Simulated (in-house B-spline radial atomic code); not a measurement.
# Ag⁺: starting-point dependence of G0W0 and RPA

Question: which mean-field start gives which removal energy for Ag⁺, before and after G0W0?

The numbers are computed with an in-house B-spline radial atomic code, version 1 (RPA, second order, AC-SOSEX and G0W0 (contour deformation) on a scalar-relativistic mean field, all electrons; no spin-orbit coupling, Breit or QED terms, no two-electron picture change), except any that are marked as measured or tabulated.

**1. The atom as given**

* element: silver (Z = 47)
* charge: +1
* electrons: 46
* configuration: [Kr] 4d10
* Hamiltonian: scalar-relativistic (spin-free one-electron X2C), finite nucleus
* starts: Hartree-Fock, LDA (VWN5), PBE, PBE0, r2SCAN, HSE06, B3LYP, SCAN, TPSS, BHandHLYP, CAM-B3LYP, LC-ωPBE, ωB97X, PBEsol, BLYP, r2SCAN0, exchange-only LDA

Outer shells as boxes (Hund's rule):

Ag+
```
[Kr] core
4d [↑↓][↑↓][↑↓][↑↓][↑↓]
```

**2. Hartree-Fock start**

The run's settings:

```ini
Z = 47
electrons = 46.0
configuration = [Kr] 4d10
hamiltonian = x2c
method = hf
lmax = 9
rms_radius = 4.5454
spin_polarised = False
box_radius = 23.78
intervals = 70
```

Command:

```
$ python run_gw.py task.json out
```

The settings of every run stand in task.json; they run in order.

The runs that follow: LDA (VWN5) start; PBE start; PBE0 start; r2SCAN start; HSE06 start; B3LYP start; SCAN start; TPSS start; BHandHLYP start; CAM-B3LYP start; LC-ωPBE start; ωB97X start; PBEsol start; BLYP start; r2SCAN0 start; Exchange-only LDA start.

**Question.** What will these runs give? Wanted: highest level, mean field; highest level, G0W0; RPA correlation energy; RPA+SOSEX.

As calculated:

```
                                       quantity                                                          value
highest level, mean field (range over the runs)                                            -22.03 to -14.50 eV
      highest level, G0W0 (range over the runs)       -22.18 to -21.64 eV (15 of 17 runs have a usable weight)
                         RPA correlation energy                                       -3.618 to -3.303 hartree
                                      RPA+SOSEX                                     -2.5528 to -2.3291 hartree
          measured ionisation energy (4d shell)  21.484 eV (NIST Atomic Spectra Database, ionization energies)
            G0W0 removal energy less that value                                            +0.158 to +0.700 eV
```

G0W0 turns a spread of 7.53 eV among the starts into one of 0.54 eV, 7.2 % of it. These spreads count the runs with a usable weight. Semilocal starts leave the level too high; G0W0 lowers it by 6.1 to 7.5 eV. RPA gives the most correlation on exchange-only LDA and the least on Hartree-Fock (8.7 % apart); over the runs it loosely follows the gap of the start, as smaller excitation energies give more correlation. The measured ionisation energy is 21.484 eV; G0W0 misses it by +0.16 eV at best (on r2SCAN0) and +0.70 eV at worst (on CAM-B3LYP). Without spin-orbit coupling the level is the average over j, while the tabulated threshold takes the electron from j = 5/2, which is bound less; that pushes the computed values up by a part of the shell's splitting. Read as a removal energy, the bare PBE level is off by -5.85 eV (-27 %) and the nearest bare level, Hartree-Fock's, by +0.550 eV.

**Sources of the measured values.**

From NIST Atomic Spectra Database, ionization energies: ionisation energy of Ag⁺ 21.4844 eV.

Timing: 13 timed runs behind this took 4.3 to 6.3 s of wall time each (median 5.4 s), on one thread (processor not recorded).
